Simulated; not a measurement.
## Molecular dynamics of BaTaS₃

The input (input.yaml):

```yaml
accuracy: low
crystal:
  lattice:
    - [6.846, 0.0, 0.0]
    - [-3.423, 5.92881, 0.0]
    - [0.0, 0.0, 11.488]
  atoms:
    - { symbol: Ba, position: [0.31794495, 0.60061321, 0.36859603] }
    - { symbol: Ba, position: [0.64195211, 0.27606664, 0.16385773] }
    - { symbol: Ta, position: [0.07108883, 0.02044216, -0.01229452] }
    - { symbol: Ta, position: [-0.07864962, -0.09484961, 0.24223653] }
    - { symbol: S, position: [0.10096369, 0.25042528, 0.14621174] }
    - { symbol: S, position: [0.7651346, 0.06759867, 0.37384572] }
    - { symbol: S, position: [0.6546776, 0.77821126, 0.09135686] }
    - { symbol: S, position: [0.84657686, 0.60141244, 0.38679974] }
    - { symbol: S, position: [0.1881934, 0.83058768, 0.11359266] }
    - { symbol: S, position: [0.34165767, 0.1122893, 0.384434] }
    - { symbol: Ba, position: [0.36010793, 0.64957188, 0.85988132] }
    - { symbol: Ba, position: [0.72340096, 0.3592136, 0.64339556] }
    - { symbol: Ta, position: [0.03347321, 0.00530922, 0.50951442] }
    - { symbol: Ta, position: [0.01317191, -0.05506525, 0.73969684] }
    - { symbol: S, position: [0.23277756, 0.32714723, 0.61785628] }
    - { symbol: S, position: [0.81135442, 0.07090217, 0.8370139] }
    - { symbol: S, position: [0.68204771, 0.74859212, 0.62318274] }
    - { symbol: S, position: [0.91947689, 0.62597764, 0.85140399] }
    - { symbol: S, position: [0.3103819, 0.93247131, 0.64646478] }
    - { symbol: S, position: [0.41219302, 0.20825574, 0.88279045] }
basis:
  ecutwfc: 420.0
kpoints:
  mp_grid: { grid: [2, 2, 1] }
hamiltonian:
  xc: pbe
scf:
  occupations: { method: fermi_dirac, width: 0.002 }
  lower_state_search: "off"
  max_iter: 63
md:
  timestep: 2
  n_steps: 200
  ensemble: npt_langevin
  temperature: 1400.0
  initial_velocities: maxwell_boltzmann
  seed: 658452
  friction: 0.005
  pressure: 0.0
  fix_cell: [shape]
```

Launched with:

```bash
$ dft run input.yaml --threads 2 --pin off --max-ram 5120MiB --backend cpu --events-out ev --progress --plain --runs-dir out
```

It goes on from the last frame of an earlier run, with new velocities.

Output, in part (step lines):

```
md step     0: t =     0.00 fs  T =  1330.0 K  F+E_penalty+E_count = -74377.34215536 eV  E_kin = 3.438316 eV  conserved = -74374.64516336 eV  P_inst = 6.0678 GPa  V = 466.2822 Å³  selection 1  (10 SCF iters)
md step     1: t =     2.00 fs  T =  1303.1 K  F+E_penalty+E_count = -74377.31855716 eV  E_kin = 3.368729 eV  conserved = -74374.64472464 eV  P_inst = 5.8652 GPa  V = 466.2285 Å³  selection 1  (11 SCF iters)
md step     2: t =     4.00 fs  T =  1375.0 K  F+E_penalty+E_count = -74377.30335091 eV  E_kin = 3.554620 eV  conserved = -74374.64502056 eV  P_inst = 5.7141 GPa  V = 466.1440 Å³  selection 1  (9 SCF iters)
md step     3: t =     6.00 fs  T =  1310.3 K  F+E_penalty+E_count = -74377.30564466 eV  E_kin = 3.387323 eV  conserved = -74374.64462573 eV  P_inst = 5.4388 GPa  V = 466.0780 Å³  selection 1  (9 SCF iters)
md step     4: t =     8.00 fs  T =  1342.9 K  F+E_penalty+E_count = -74377.32447884 eV  E_kin = 3.471707 eV  conserved = -74374.64449944 eV  P_inst = 5.1909 GPa  V = 466.0257 Å³  selection 1  (10 SCF iters)
md step     5: t =    10.00 fs  T =  1317.8 K  F+E_penalty+E_count = -74377.35495679 eV  E_kin = 3.406779 eV  conserved = -74374.64425234 eV  P_inst = 4.8871 GPa  V = 465.9843 Å³  selection 1  (8 SCF iters)
md step     6: t =    12.00 fs  T =  1447.3 K  F+E_penalty+E_count = -74377.39829727 eV  E_kin = 3.741664 eV  conserved = -74374.64453860 eV  P_inst = 4.6440 GPa  V = 465.9467 Å³  selection 1  (7 SCF iters)
md step     7: t =    14.00 fs  T =  1454.0 K  F+E_penalty+E_count = -74377.45121589 eV  E_kin = 3.758764 eV  conserved = -74374.64473946 eV  P_inst = 4.3028 GPa  V = 465.9342 Å³  selection 1  (6 SCF iters)
[... lines left out ...]
```

The steps, from the saved trajectory:

```tsv
time (fs)	T (K)	potential energy less start (eV)	conserved less start (meV/atom)	P (GPa)	volume (Å³)
0.0	1330	0.000	0.00	6.1	466.3
12.0	1447	-0.056	0.03	4.6	465.9
24.0	1453	-0.507	0.03	2.8	466.3
36.0	1677	-1.117	-0.08	2.1	469.0
48.0	1679	-1.103	-0.09	3.6	472.5
60.0	1652	-0.663	0.06	4.9	478.0
72.0	1760	-0.900	-0.04	3.6	484.7
84.0	1695	-1.099	-0.10	1.2	493.4
96.0	1240	-0.583	0.05	-0.2	502.7
108.0	1249	-0.259	0.00	-0.3	511.6
120.0	1465	-0.343	0.01	0.4	519.6
132.0	1755	-0.728	0.02	0.6	527.2
144.0	1888	-1.190	0.04	0.5	533.4
156.0	1841	-1.398	-0.06	0.4	536.9
168.0	1611	-0.754	0.03	0.9	538.6
180.0	1582	-0.357	0.01	0.6	539.8
192.0	1520	-0.617	-0.03	-1.4	541.6
204.0	1652	-0.645	-0.02	-2.7	543.9
216.0	1712	-0.669	0.03	-2.7	544.8
228.0	1856	-0.808	0.03	-1.4	544.3
240.0	2007	-1.032	0.02	0.3	541.2
252.0	1710	-1.256	0.01	1.2	539.4
264.0	1844	-1.402	-0.02	1.1	539.5
276.0	1558	-1.367	0.02	0.4	541.9
288.0	1734	-1.370	-0.05	-0.9	546.7
300.0	1895	-1.281	-0.05	-1.9	552.7
312.0	1583	-0.833	-0.05	-1.5	557.4
324.0	1271	-0.113	-0.03	-0.2	561.0
336.0	1059	0.592	0.03	1.2	563.4
348.0	1198	0.674	-0.04	1.4	565.9
360.0	1210	0.411	-0.08	0.1	569.3
372.0	1502	0.122	-0.22	-1.4	571.8
384.0	1434	0.717	-0.15	-1.8	573.6
396.0	1151	1.294	-0.05	-0.8	574.5
```

All steps were run. The conserved energy stayed within 0.24 meV per atom of its start (net change -0.07 meV per atom), so the integration is sound. The mean temperature of the second half is 10 % above the set value. A run of 0.4 ps of so small a system gives no equilibrium averages. The smearing is very narrow for this mesh. Limits of this set-up: coarse k mesh, low accuracy level. The cell's volume went from 466 to 574 Å³.

Mean squared displacements from the first frame to the last, about the centre of mass, the cell's change included: Ba 1.49 Å², Ta 0.85 Å², S 1.19 Å².

Last frame:

```xyz
20
Lattice="7.3384 0.0000 0.0000 -3.6692 6.3553 0.0000 0.0000 0.0000 12.3144" Properties=species:S:1:pos:R:3
Ba -0.038 4.000 5.214
Ba 4.193 1.869 0.769
Ta -0.115 -0.360 -0.361
Ta 0.560 0.152 2.841
S 0.660 1.971 1.301
S 6.052 0.981 4.163
S 1.996 5.524 1.530
S 3.042 4.245 3.791
S -2.120 4.832 1.119
S 2.283 0.285 4.187
Ba 0.594 3.623 10.851
Ba 3.582 0.852 8.143
Ta -0.249 -0.788 5.631
Ta -0.354 -1.060 9.071
S -0.831 0.954 7.165
S 4.903 0.215 10.444
S 1.691 4.115 7.572
S 3.701 3.936 10.825
S -2.192 4.806 7.377
S 0.980 0.610 10.028
```

Run time: 29 min on 2 threads of Arm Neoverse V1, with other jobs on the host, peak memory 1.3 GiB.
